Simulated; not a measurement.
# LuRh3B2 (P6/mmm): melt, quench and glass, part 3 of 4

What does a liquid and a glass of the formula of LuRh3B2 (P6/mmm) look like? Random packing, a short run at 2400 K, a quench and a relaxation.

DFT PBEsol, scalar-relativistic, plane waves, PAW. The steps go on from the part before.

## 13. Relaxing the quenched cell, volume free

The input, input.yaml:

```yaml
crystal:
  lattice:
    - [7.1862771161, 0.0, 0.0]
    - [0.0, 7.1862771161, 0.0]
    - [0.0, 0.0, 7.1862771161]
  atoms:
    - { symbol: B, position: [0.5903745952, 0.8901538855, 0.2130331792] }
    - { symbol: B, position: [0.8407964933, 0.3891159878, 0.3166327363] }
    - { symbol: B, position: [0.8214596463, 0.9111784243, 0.1044129267] }
    - { symbol: B, position: [0.1255756514, 0.4941762643, 0.9348900904] }
    - { symbol: B, position: [0.4869292064, 0.3362735467, 0.7869962757] }
    - { symbol: B, position: [0.9593725713, 0.0633208708, 0.9605285595] }
    - { symbol: B, position: [0.346215243, 0.8062924449, 0.6986587973] }
    - { symbol: B, position: [0.6210246554, 0.4294791353, 0.0063250317] }
    - { symbol: Lu, position: [0.4837309587, 0.3459055899, 0.4376540529] }
    - { symbol: Lu, position: [0.9082324992, 0.2992819025, 0.6920345317] }
    - { symbol: Lu, position: [0.1610266092, 0.9699149452, 0.2828645661] }
    - { symbol: Lu, position: [0.7984659197, 0.7952371915, 0.6802189242] }
    - { symbol: Rh, position: [0.0410779804, 0.7901764505, 0.9628674488] }
    - { symbol: Rh, position: [0.5143543266, 0.0257875578, 0.6438324259] }
    - { symbol: Rh, position: [0.6501081613, 0.1582876848, 0.964941788] }
    - { symbol: Rh, position: [0.2439536226, 0.137242851, 0.8826305526] }
    - { symbol: Rh, position: [0.1138657512, 0.5081471531, 0.3797413751] }
    - { symbol: Rh, position: [0.41689272, 0.7532169105, 0.3873663441] }
    - { symbol: Rh, position: [0.7527063261, 0.6346278641, 0.1957703524] }
    - { symbol: Rh, position: [0.3634710388, 0.4684212673, 0.0843343022] }
    - { symbol: Rh, position: [0.286474663, 0.5319288879, 0.7138996745] }
    - { symbol: Rh, position: [0.9670064155, 0.3112393483, 0.078517588] }
    - { symbol: Rh, position: [0.4477142666, 0.8311469448, 0.9695186191] }
    - { symbol: Rh, position: [0.7937934923, 0.0895977522, 0.3584041214] }
basis:
  ecutwfc: 420
kpoints:
  mp_grid: { grid: [1, 1, 1] }
hamiltonian:
  xc: pbesol
scf:
  occupations: { method: gaussian, width: 0.05 }
output:
  forces: true
  stress: true
  eigenvalues: true
relax:
  adjacent_minimum: "off"
  f_tol: 0.05
  max_steps: 45
  cell: { stress_tol: 0.3, fix: [shape] }
```

The run is started by

```bash
dft run input.yaml --threads 8 --pin off --max-ram 14336MiB --backend cpu --events-out ev --progress --plain --runs-dir out
```

What it wrote, shortened:

```text
Warning: RAYON_NUM_THREADS=8 ignored (pool sized by the plan → 8); use --threads N
[...]
Pseudopotentials: kind: paw
Pseudopotential: B, paw, valence charge 3, recommended cutoff 420 eV (normal), B.paw
Pseudopotential: Lu, paw, valence charge 25, recommended cutoff 420 eV (normal), Lu.paw
Pseudopotential: Rh, paw, valence charge 17, recommended cutoff 420 eV (normal), Rh.paw
Functional definition: PBEsol
[...]
Crystal: 24 atoms, lattice volume = 371.118 Å³
[...]
relax step   4: F+E_penalty+E_count = -135740.03136276 eV  Δ(F+E_penalty+E_count) = -2.271e-1 eV  max|allowed force component| = 4.329e-1 eV/Å  Δτ_max = 0.1395 Å  P = -0.053 GPa  Ω = 336.883 Å³  energy of the carried Pulay correction = +2.749e-2 eV  fix = [alpha, beta, gamma, b/a, c/a]  [...]
relax step   5: F+E_penalty+E_count = -135740.17096546 eV  Δ(F+E_penalty+E_count) = -1.396e-1 eV  max|allowed force component| = 3.032e-1 eV/Å  Δτ_max = 0.2000 Å  P = +0.211 GPa  Ω = 334.722 Å³  energy of the carried Pulay correction = +2.931e-2 eV  fix = [alpha, beta, gamma, b/a, c/a]  [...]
```

## 14. The log goes on: the quenched cell relaxed, volume free

Output, continued, shortened:

```text
relax step   6: F+E_penalty+E_count = -135740.25130448 eV  Δ(F+E_penalty+E_count) = -8.034e-2 eV  max|allowed force component| = 2.798e-1 eV/Å  Δτ_max = 0.0584 Å  P = +0.258 GPa  Ω = 334.054 Å³  energy of the carried Pulay correction = +2.988e-2 eV  fix = [alpha, beta, gamma, b/a, c/a]  [...]
relax step  42: F+E_penalty+E_count = -135742.82387124 eV  Δ(F+E_penalty+E_count) = -1.991e-2 eV  max|allowed force component| = 4.441e-1 eV/Å  Δτ_max = 0.2000 Å  P = +0.309 GPa  Ω = 329.420 Å³  energy of the carried Pulay correction = +3.384e-2 eV  fix = [alpha, beta, gamma, b/a, c/a]  [...]
```

## 15. The log goes on: the quenched cell relaxed, volume free

The log, continued:

```text
relax step  43: F+E_penalty+E_count = -135742.86963772 eV  Δ(F+E_penalty+E_count) = -4.577e-2 eV  max|allowed force component| = 1.264e-1 eV/Å  Δτ_max = 0.1056 Å  P = +0.027 GPa  Ω = 329.906 Å³  energy of the carried Pulay correction = +3.342e-2 eV  fix = [alpha, beta, gamma, b/a, c/a]  reactions: b/a -0.033, c/a -1.688 GPa; alpha +3.724, beta -2.797, gamma +6.623 GPa/rad  (8 SCF iters, dr2 threshold 2.40e-6 eV, accepted)
relax step  44: F+E_penalty+E_count = -135742.87595922 eV  Δ(F+E_penalty+E_count) = -6.322e-3 eV  max|allowed force component| = 5.474e-2 eV/Å  Δτ_max = 0.0271 Å  P = -0.019 GPa  Ω = 329.982 Å³  energy of the carried Pulay correction = +3.335e-2 eV  fix = [alpha, beta, gamma, b/a, c/a]  reactions: b/a -0.099, c/a -1.605 GPa; alpha +3.677, beta -2.797, gamma +6.610 GPa/rad  (7 SCF iters, dr2 threshold 9.98e-7 eV, accepted)
relax step  45: F+E_penalty+E_count = -135742.87895025 eV  Δ(F+E_penalty+E_count) = -2.991e-3 eV  max|allowed force component| = 3.881e-2 eV/Å  Δτ_max = 0.0164 Å  P = +0.021 GPa  Ω = 329.904 Å³  energy of the carried Pulay correction = +3.342e-2 eV  fix = [alpha, beta, gamma, b/a, c/a]  reactions: b/a -0.131, c/a -1.548 GPa; alpha +3.627, beta -2.810, gamma +6.608 GPa/rad  (10 SCF iters, accepted)
Basis set: ecut = 420 eV, 6451 PW (Γ), exchange–correlation on 96×96×96 points (8 copies of the dense FFT grid, shifted against one another)
Initial wavefunctions: pseudopotential atomic-orbital guess (no wavefunctions were taken with the density)
iter 1 solved again at ethr=1.04e-7 eV; its pass at ethr=3.10e-3 eV (dr2=3.42e-4 eV) is discarded
SCF iter   1: F=—  HF=-135742.857573 eV  |F-HF|=—  |Δ(HF+E_count)|=         —  Δρ=2.42e-4  dr2=2.81e-5  ethr=1.04e-7  ⟨swp⟩=4.0  Hψ=1594  notcnv=0
preconditioner: auto → Resta (q_TF=auto, 2.726 Å⁻¹)  ε∞=11.6  [insulator: Δε(μ)=0.412 eV  Ē_g=9.378 eV  σ=0.050 eV  W_gap=1.00  n_scr=92 (ndim 8)  ℏωp=30.6 eV  f_vac=0.001  D(μ)=0.00/eV (n_scr^D=0)  ε∞_Penn≈11.6]
SCF iter   2: F=—  HF=-135742.857613 eV  |F-HF|=—  |Δ(HF+E_count)|=   4.02e-5  Δρ=1.27e-4  dr2=9.29e-6  ethr=8.56e-9  ⟨swp⟩=2.0  Hψ=360  notcnv=0
SCF iter   3: F=—  HF=-135742.857573 eV  |F-HF|=—  |Δ(HF+E_count)|=   3.99e-5  Δρ=5.79e-5  dr2=1.39e-6  ethr=2.83e-9  ⟨swp⟩=3.0  Hψ=448  notcnv=0
SCF iter   4: F=—  HF=-135742.857574 eV  |F-HF|=—  |Δ(HF+E_count)|=   5.95e-7  Δρ=1.24e-5  dr2=1.50e-7  ethr=4.23e-10  ⟨swp⟩=3.0  Hψ=473  notcnv=0
SCF iter   5: F=—  HF=-135742.857574 eV  |F-HF|=—  |Δ(HF+E_count)|=   8.43e-8  Δρ=2.11e-6  dr2=5.03e-9  ethr=4.57e-11  ⟨swp⟩=2.0  Hψ=349  notcnv=0
SCF iter   6: F=—  HF=-135742.857574 eV  |F-HF|=—  |Δ(HF+E_count)|=   4.74e-9  Δρ=1.21e-6  dr2=2.71e-9  ethr=1.53e-12  ⟨swp⟩=8.0  Hψ=1102  notcnv=0
SCF iter   7: F=-135742.857574 eV  HF=-135742.857574 eV  |F-HF|=1.37e-9  |Δ(HF+E_count)|=   3.00e-9  Δρ=5.16e-7  dr2=4.95e-10  ethr=1.00e-12  ⟨swp⟩=6.0  Hψ=864  notcnv=0
SCF 46 converged in 7 iterations: F = -135742.857574 eV  dr2 = 4.95e-10
relax step  46: F+E_penalty+E_count = -135742.85757389 eV  Δ(F+E_penalty+E_count) = +2.138e-2 eV  max|allowed force component| = 3.902e-2 eV/Å  Δτ_max = 0.0000 Å  P = -0.024 GPa  Ω = 329.904 Å³  fix = [alpha, beta, gamma, b/a, c/a]  reactions: b/a -0.129, c/a -1.552 GPa; alpha +3.626, beta -2.810, gamma +6.610 GPa/rad  stress off target by 2.39e-2 GPa on what of the cell is left free  SCF on the basis re-selected at this cell (its energy is not comparable with the rows above)  (7 SCF iters)
basis re-selected at this cell: Δ(F+E_penalty+E_count) = +2.138e-2 eV, ΔP = -0.045 GPa vs the last step (what re-selecting the basis moved, of the pressure what is left beyond the Pulay correction that the steps carried, after the strain that the cell walked since its last selection, with what the two solves' SCF thresholds leave and, on support functions, any second-order correction that the steps lacked; it is no measure of the basis error at this ecutwfc). The dense FFT grid was sized anew with the basis: this SCF ran on 48×48×48 points, the steps before it on 50×50×50, so part of this shift can come from that change (see relax.cell in the input reference). This SCF's stress stands 2.39e-2 GPa from its target on what of the cell is left free (relax.cell.stress_tol is 3.00e-1 GPa) and its largest allowed force component is 3.90e-2 eV/Å (relax.f_tol is 5.00e-2 eV/Å): within both
SCF converged after 7 iterations
Free energy (F): -135742.857574 eV
Harris-Foulkes:  -135742.857574 eV  (|F-HF|=1.37e-9)
Internal energy: -135742.857574 eV  (E = F + TS)
E sigma→0 (E₀):  -135742.857574 eV
Fermi energy:    17.384779 eV
--- Per-component energies (eV) ---
  E_band       = -1355.589055
  E_kinetic    = 8963.165767
  E_local      = -49727.313195  (includes V_loc(G=0)·N_el)
  E_nonlocal   = 6705.617934
  E_hartree    = 19641.496164
  E_xc         = -3778.264352
  E_vxc        = -4682.730323  (∫ρ·V_xc dr)
  E_paw        = -71918.532023  (= ΣΔE_a)
  E_vpaw       = -1897.329543  (= ΣTr[D̂ρ^β])
  E_aug_tail   = 0.010133  (compensation charges beyond the density's cutoff)
  E_ewald      = -45637.238756
  E_core_change = 8.200755  (= ΣΔE_core)
  E_smearing   = -0.000000  (= −TS)
  E_closure    = -0.000000  (closes the sum)
  Σ components = -135742.857574   (vs F -135742.857574, Δ=0.00e0)
--- Forces (eV/Å), atoms counted from 1 ---
  atom   1  B     -0.01823238    -0.00890185    -0.00974075
  atom   2  B      0.00097481     0.00833381    -0.00570778
  atom   3  B      0.02057607     0.03296555    -0.02209792
  atom   4  B     -0.00098242    -0.00082070    -0.03454746
  atom   5  B      0.01184567    -0.02143767    -0.01249885
  atom   6  B      0.00765363     0.02224297     0.02538457
  atom   7  B     -0.01660800    -0.00036306     0.02008488
  atom   8  B      0.00193614    -0.00564988     0.01172015
  atom   9  Lu     0.00953328    -0.00498644     0.00349249
  atom  10  Lu     0.00430418    -0.01814289    -0.01905727
  atom  11  Lu    -0.01039233    -0.00803261     0.02145354
  atom  12  Lu    -0.02099220     0.00241446    -0.00875527
  atom  13  Rh     0.01123046    -0.03055682    -0.01157715
  atom  14  Rh     0.00236201     0.01164864     0.03902328
  atom  15  Rh    -0.01863714    -0.01869548     0.00281528
  atom  16  Rh    -0.00813974    -0.01490475    -0.02459695
  atom  17  Rh     0.00533169     0.01556075     0.01099411
  atom  18  Rh     0.01626849     0.00184292     0.01786230
  atom  19  Rh    -0.00462345    -0.01743793     0.00625471
  atom  20  Rh    -0.00358260     0.02541747    -0.00073646
  atom  21  Rh     0.00901908     0.00604543     0.00432654
  atom  22  Rh    -0.00029399    -0.00054449    -0.00353324
  atom  23  Rh     0.01170344     0.02044131     0.00380567
  atom  24  Rh    -0.01025529     0.00355958    -0.01436261
  max |Σ_I F_I| component: 5.80e-6 eV/Å
--- Stress (GPa, compression-positive) ---
        1.657521      -6.609514       2.810150
       -6.609514      -0.153224      -3.625934
        2.810150      -3.625934      -1.576054
  P = ⅓ Tr σ = -0.0239 GPa (-0.239 kbar)
--- Band table (eV) ---
  k-point 0: bands = ["-61.3249", "-61.2099", "-61.1806", "-61.0758", "-61.0584", "-61.0386", "-61.0320", "-60.8492", "-60.8400", "-60.8180", "-60.7402", "-60.7080", "-38.4924", "-38.3494", "-38.1391", "-38.1116", "-29.5982", "-29.4168", "-29.3895", "-29.3515", "-29.3095", "-29.2885", "-29.2572", "-29.2395", "-29.2113", "-29.1951", "-29.0938", "-29.0833", "-29.0654", "-29.0389", "-28.9906", "-28.9736", "-28.9643", "-28.9471", "-28.9344", "-28.9200", "-28.8966", "-28.8486", "-28.8416", "-28.8090", "-28.7792", "-28.7687", "-28.7385", "-28.7280", "-28.6734", "-28.6421", "-28.5969", "-28.5711", "-28.5615", "-28.5484", "-28.4890", "-28.4457", "-9.2815", "-9.2029", "-9.1717", "-9.0937", "-9.0700", "-9.0298", "-9.0118", "-8.9205", "-8.8932", "-8.8885", "-8.8585", "-8.8190", "6.3032", "7.5303", "7.9675", "9.0596", "9.2416", "9.7342", "10.3246", "10.8081", "11.4262", "11.5171", "11.6937", "11.8552", "11.9805", "12.1419", "12.2347", "12.3758", "12.3955", "12.5181", "12.5550", "12.5998", "12.6485", "12.6809", "12.7027", "12.7145", "12.7326", "12.7490", "12.7611", "12.7692", "12.8238", "12.8526", "12.8596", "12.8788", "12.8880", "12.9024", "12.9097", "12.9427", "12.9591", "13.0154", "13.0188", "13.0360", "13.0386", "13.0491", "13.0652", "13.0674", "13.0815", "13.0891", "13.0962", "13.1157", "13.1247", "13.1402", "13.2005", "13.2274", "13.2802", "13.3348", "13.4421", "13.4992", "13.5598", "13.6037", "13.7138", "13.8343", "13.8993", "14.1613", "14.1680", "14.2259", "14.3342", "14.4158", "14.4509", "14.5035", "14.5351", "14.6057", "14.7723", "14.8301", "14.8878", "14.9148", "15.0699", "15.1869", "15.2078", "15.3044", "15.3653", "15.4183", "15.4536", "15.5394", "15.6227", "15.6430", "15.7730", "15.8570", "15.9076", "15.9630", "16.0834", "16.1406", "16.2277", "16.3774", "16.4139", "16.4307", "16.5878", "16.6926", "16.9036", "16.9080", "16.9887", "17.1789", "17.5906", "17.7518", "18.0239", "18.1188", "18.4734", "18.7045", "18.8973", "19.0039", "19.1573", "19.2888", "19.4907", "19.7311", "19.8509", "20.2498", "20.3033", "20.3553", "20.5827", "20.7623", "20.8376", "21.0663", "21.3287", "21.5233", "21.6056", "21.7711", "21.9185", "22.0397", "22.4690", "22.6045", "22.6276", "22.7344", "22.7590", "22.8433", "23.1142"]
--- Relaxed structure (45 steps of the walk, 42 accepted, 1 SCFs on fresh bases) ---
  F+E_penalty+E_count = -135742.85757389 eV   max|allowed force component| = 3.902e-2 eV/Å   (the final SCF, on the basis selected at the relaxed cell)
  cell:  # Å, volume = 329.9038 Å³
    - [6.909751560921229, 8.562482735513353e-111, -9.808448399137188e-111]
    - [8.562482735513353e-111, 6.909751560921229, 3.5732846652811293e-113]
    - [-9.808448399137188e-111, 3.5732846652811293e-113, 6.909751560921229]
  atoms:
    - { symbol: B, position: [0.5655129036495289, 0.8942267282291968, 0.33899860914500707] }
    - { symbol: B, position: [0.8319183599896449, 0.4182842568891253, 0.3536086490753406] }
    - { symbol: B, position: [0.7920403655676365, 0.9272721971678315, 0.024382053150565703] }
    - { symbol: B, position: [0.24592952372023325, 0.6523875192119196, 0.9745314911010415] }
    - { symbol: B, position: [0.4470235997636134, 0.267979422380387, 0.7161438956802567] }
    - { symbol: B, position: [0.9508588967320533, 0.1542076096955127, 0.9948512244353457] }
    - { symbol: B, position: [0.288502360645046, 0.8371571712427629, 0.7787702892484895] }
    - { symbol: B, position: [0.7796046277106626, 0.39032309956872263, 0.10055919468084598] }
    - { symbol: Lu, position: [0.42729074597367855, 0.2644288884104968, 0.31457378540354725] }
    - { symbol: Lu, position: [0.971759485885385, 0.20040424469620124, 0.6396611700499869] }
    - { symbol: Lu, position: [0.11086453813558327, 0.8961862162684232, 0.2650556301429018] }
    - { symbol: Lu, position: [0.6641796222282316, 0.6388814012944426, 0.675003334120183] }
    - { symbol: Rh, position: [0.006980697843381866, 0.7955641088354862, 0.8617538767067866] }
    - { symbol: Rh, position: [0.4610546774273879, -0.008431693667914077, 0.6009309401661935] }
    - { symbol: Rh, position: [0.6515157886303554, 0.1821772491660094, 0.9155640683903201] }
    - { symbol: Rh, position: [0.24815989750011685, 0.14060081760018134, 0.9272586340220558] }
    - { symbol: Rh, position: [0.022412895987946733, 0.5810930654614069, 0.49264148763053883] }
    - { symbol: Rh, position: [0.3798029602819011, 0.6614461312451493, 0.37010733538753415] }
    - { symbol: Rh, position: [0.7604106382417811, 0.6861545411033134, 0.21438691609158864] }
    - { symbol: Rh, position: [0.4870202479099898, 0.4888051248917129, 0.027636225754780478] }
    - { symbol: Rh, position: [0.285411448091011, 0.49540610381323996, 0.709909615416704] }
    - { symbol: Rh, position: [1.0784662906214377, 0.4223100598734435, 0.1256093688481365] }
    - { symbol: Rh, position: [0.4818693835725455, 0.8662215421823117, 1.035329802381263] }
    - { symbol: Rh, position: [0.7960328573908476, 0.11706505544063817, 0.2788066667705876] }
```

It took 51 s on 8 threads of Intel Xeon 6975P-C (Granite Rapids), shared host; peak memory 0.67 GiB.

Relaxation path, one in 2:

| step | energy from step 1 (eV/cell) | largest force component (eV/Å) | pressure (GPa) | volume (Å³) |
| --- | --- | --- | --- | --- |
| 1 | 0.0000 | 1.5826 | -10.05 | 371.12 |
| 3 | -2.7742 | 0.6819 | 0.76 | 336.51 |
| 5 | -3.1409 | 0.3032 | 0.21 | 334.72 |
| 7 | -3.2875 | 0.2882 | 0.14 | 333.56 |
| 9x | -3.2966 | 0.3722 | 0.46 | 332.08 |
| 11 | -3.4191 | 0.3514 | 0.34 | 332.82 |
| 13 | -3.5034 | 0.1555 | 0.23 | 333.21 |
| 15 | -3.5596 | 0.2079 | -0.12 | 334.13 |
| 17 | -3.6091 | 0.1582 | -0.16 | 334.80 |
| 19 | -3.6556 | 0.2046 | 0.20 | 334.21 |
| 21 | -3.6953 | 0.1344 | 0.07 | 334.71 |
| 23 | -3.7254 | 0.0884 | -0.05 | 335.44 |
| 25 | -3.7559 | 0.2065 | 0.06 | 335.92 |
| 27 | -3.8840 | 0.3160 | -0.09 | 336.17 |
| 29 | -3.9760 | 0.2987 | -0.25 | 335.62 |
| 31 | -4.2387 | 0.5906 | -0.11 | 333.59 |
| 33 | -4.9091 | 0.9289 | 0.82 | 330.01 |
| 35 | -5.2206 | 0.9270 | 0.26 | 330.90 |
| 37x | -5.1260 | 1.6462 | -0.07 | 329.97 |
| 39 | -5.6438 | 0.2747 | 0.00 | 329.41 |
| 41 | -5.7739 | 0.2538 | 0.19 | 329.40 |
| 43 | -5.8396 | 0.1264 | 0.03 | 329.91 |
| 45 | -5.8489 | 0.0388 | 0.02 | 329.90 |
| 46 | -5.8275 | 0.0390 | -0.02 | 329.90 |

Step 1 is the start. Step 46 repeats the geometry before on a plane-wave basis chosen anew for that cell, so the energy can jump there without any move; the table keeps such jumps. 3 steps were tried and not accepted (marked x).

| input's cell | before | after | change |
| --- | --- | --- | --- |
| a (Å) | 7.186 | 6.910 | -3.8 % |
| b (Å) | 7.186 | 6.910 | -3.8 % |
| c (Å) | 7.186 | 6.910 | -3.8 % |
| volume (Å³/atom) | 15.46 | 13.75 | -11.1 % |


(Part 3 of 4 ends here.)
